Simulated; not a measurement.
**In3GaN4: Mg on a Ga site**

What does Mg on a Ga site do to the electrons of In3GaN4 (P3m1 host)? The defect is relaxed in a supercell and its densities are compared with the perfect crystal's.

Computed with an electronic-structure code (DFT PBE, scalar-relativistic, plane waves, PAW, unless a step's input says otherwise).

## (1) The starting structure

It takes space group P3m1 (No. 156, trigonal). The conventional cell has a = 3.493 Å, b = 3.493 Å, c = 11.355 Å, α = 90.00°, β = 90.00°, γ = 120.00°. In (site symmetry 3m) is surrounded by 4 N at 2.15 to 2.17 Å. In (site symmetry 3m) has 4 N at 2.15 to 2.18 Å in its first shell of neighbours. In (site symmetry 3m) is surrounded by 4 N at 2.16 to 2.20 Å. Ga (site symmetry 3m) is surrounded by 4 N at 1.95 to 2.09 Å. Around N (site symmetry 3m) lie 1 Ga at 1.95 Å and 3 In at 2.15 Å. Around N (site symmetry 3m) lie 4 In at 2.16 to 2.17 Å. Around N (site symmetry 3m) lie 3 Ga at 2.09 Å and 1 In at 2.20 Å. N (site symmetry 3m) has 4 In at 2.15 to 2.18 Å in its first shell of neighbours.

Structure file:

```
In Ga N
1.0
     6.98576    0.00000    0.00000
    -3.49288    6.04985    0.00000
     0.00000    0.00000   11.35486
In Ga N
12 4 16
Direct
  0.00000 0.00000 0.74955
  0.00000 0.50000 0.74955
  0.50000 0.00000 0.74955
  0.50000 0.50000 0.74955
  0.16667 0.33333 0.00844
  0.16667 0.83333 0.00844
  0.66667 0.33333 0.00844
  0.66667 0.83333 0.00844
  0.16667 0.33333 0.49052
  0.16667 0.83333 0.49052
  0.66667 0.33333 0.49052
  0.66667 0.83333 0.49052
  0.00000 0.00000 0.24674
  0.00000 0.50000 0.24674
  0.50000 0.00000 0.24674
  0.50000 0.50000 0.24674
  0.00000 0.00000 0.07472
  0.00000 0.50000 0.07472
  0.50000 0.00000 0.07472
  0.50000 0.50000 0.07472
  0.00000 0.00000 0.55810
  0.00000 0.50000 0.55810
  0.50000 0.00000 0.55810
  0.50000 0.50000 0.55810
  0.16667 0.33333 0.29641
  0.16667 0.83333 0.29641
  0.66667 0.33333 0.29641
  0.66667 0.83333 0.29641
  0.16667 0.33333 0.81631
  0.16667 0.83333 0.81631
  0.66667 0.33333 0.81631
  0.66667 0.83333 0.81631
```

The runs take a perfect supercell of 32 atoms; the defect goes to fractional position (0.000, 0.000, 0.247).

## (2) The perfect supercell

File input.yaml:

```yaml
crystal:
  lattice:
    - [6.98576, 0.0, 0.0]
    - [-3.49288, 6.049846, 0.0]
    - [0.0, 0.0, 11.354861]
  atoms:
    - { symbol: In, position: [0.0, 0.0, 0.749555] }
    - { symbol: In, position: [0.0, 0.5, 0.749555] }
    - { symbol: In, position: [0.5, 0.0, 0.749555] }
    - { symbol: In, position: [0.5, 0.5, 0.749555] }
    - { symbol: In, position: [0.166667, 0.333333, 0.00844] }
    - { symbol: In, position: [0.166667, 0.833333, 0.00844] }
    - { symbol: In, position: [0.666667, 0.333333, 0.00844] }
    - { symbol: In, position: [0.666667, 0.833333, 0.00844] }
    - { symbol: In, position: [0.166667, 0.333333, 0.490524] }
    - { symbol: In, position: [0.166667, 0.833333, 0.490524] }
    - { symbol: In, position: [0.666667, 0.333333, 0.490524] }
    - { symbol: In, position: [0.666667, 0.833333, 0.490524] }
    - { symbol: Ga, position: [0.0, 0.0, 0.246741] }
    - { symbol: Ga, position: [0.0, 0.5, 0.246741] }
    - { symbol: Ga, position: [0.5, 0.0, 0.246741] }
    - { symbol: Ga, position: [0.5, 0.5, 0.246741] }
    - { symbol: "N", position: [0.0, 0.0, 0.074718] }
    - { symbol: "N", position: [0.0, 0.5, 0.074718] }
    - { symbol: "N", position: [0.5, 0.0, 0.074718] }
    - { symbol: "N", position: [0.5, 0.5, 0.074718] }
    - { symbol: "N", position: [0.0, 0.0, 0.5581] }
    - { symbol: "N", position: [0.0, 0.5, 0.5581] }
    - { symbol: "N", position: [0.5, 0.0, 0.5581] }
    - { symbol: "N", position: [0.5, 0.5, 0.5581] }
    - { symbol: "N", position: [0.166667, 0.333333, 0.296412] }
    - { symbol: "N", position: [0.166667, 0.833333, 0.296412] }
    - { symbol: "N", position: [0.666667, 0.333333, 0.296412] }
    - { symbol: "N", position: [0.666667, 0.833333, 0.296412] }
    - { symbol: "N", position: [0.166667, 0.333333, 0.816308] }
    - { symbol: "N", position: [0.166667, 0.833333, 0.816308] }
    - { symbol: "N", position: [0.666667, 0.333333, 0.816308] }
    - { symbol: "N", position: [0.666667, 0.833333, 0.816308] }
basis:
  ecutwfc: 420
  fft_grid_basis: typed
kpoints:
  mp_grid: { grid: [3, 3, 1] }
hamiltonian:
  xc: pbe
  pseudopotentials: { kind: paw }
scf:
  occupations: { method: gaussian, width: 0.05 }
output:
  forces: true
  stress: false
  eigenvalues: true
  bader: false
  write_density: true
  volumetric_format: npy
```

Run with:

```
$ dft run input.yaml --threads 4 --pin off --max-ram 10240MiB --backend cpu --events-out ev --progress --plain --runs-dir out
```

Standard output, shortened:

```text
Warning: the atoms were moved onto the symmetric positions of the space group found under crystal.symmetry.tolerance 1.0e-5 (fractional; no operation is sought that the atoms, as they stand in a round, miss by more than twice it, and no atom is moved by as much as it), and the run uses [...]
Warning: RAYON_NUM_THREADS=4 ignored (pool sized by the plan → 4); use --threads N
[...]
Pseudopotentials: kind: paw
Pseudopotential: In, paw, valence charge 13, recommended cutoff 420 eV (normal), In.paw
Pseudopotential: Ga, paw, valence charge 13, recommended cutoff 420 eV (normal), Ga.paw
Pseudopotential: N, paw, valence charge 5, recommended cutoff 420 eV (normal), N.paw
Functional definition: PBE
[...]
Crystal: 32 atoms, lattice volume = 479.888 Å³
[...]
SCF iter   1: F=—  HF=-88449.330243 eV  |F-HF|=—  |Δ(HF+E_count)|=         —  Δρ=3.18e-3  dr2=1.04e-1  ethr=1.77e-3  ⟨swp⟩=6.0  Hψ=1927  notcnv=0
[...]
SCF iter   8: F=-88449.317495 eV  HF=-88449.317495 eV  |F-HF|=1.23e-8  |Δ(HF+E_count)|=   3.75e-8  Δρ=2.24e-6  dr2=3.01e-8  ethr=3.47e-11  ⟨swp⟩=10.0  Hψ=1860  notcnv=0
[...]
SCF converged after 8 iterations
Free energy (F): -88449.317495 eV
[...]
E sigma→0 (E₀):  -88449.314333 eV
Entropy (-TS):   -0.006323 eV (-0.198 meV/atom)
Fermi energy:    9.077525 eV
[...]
--- Forces (eV/Å), atoms counted from 1 ---
  atom   1  In    -0.00000000     0.00000000    -0.03043526
  atom   2  In     0.00000000     0.00000000    -0.03043526
  atom   3  In     0.00000000     0.00000000    -0.03043526
  atom   4  In    -0.00000000     0.00000000    -0.03043526
  atom   5  In     0.00000000    -0.00000000     0.02681768
  atom   6  In     0.00000000    -0.00000000     0.02681768
  atom   7  In     0.00000000    -0.00000000     0.02681768
  atom   8  In     0.00000000    -0.00000000     0.02681768
[...]
--- Band table (eV) ---
[...]
```

It took 6.3 s on 4 threads of Intel Xeon Platinum 8259CL at 2.50GHz (Skylake/Cascade Lake), shared host; peak memory 1.4 GiB.

(Continued in part 2 of 4.)
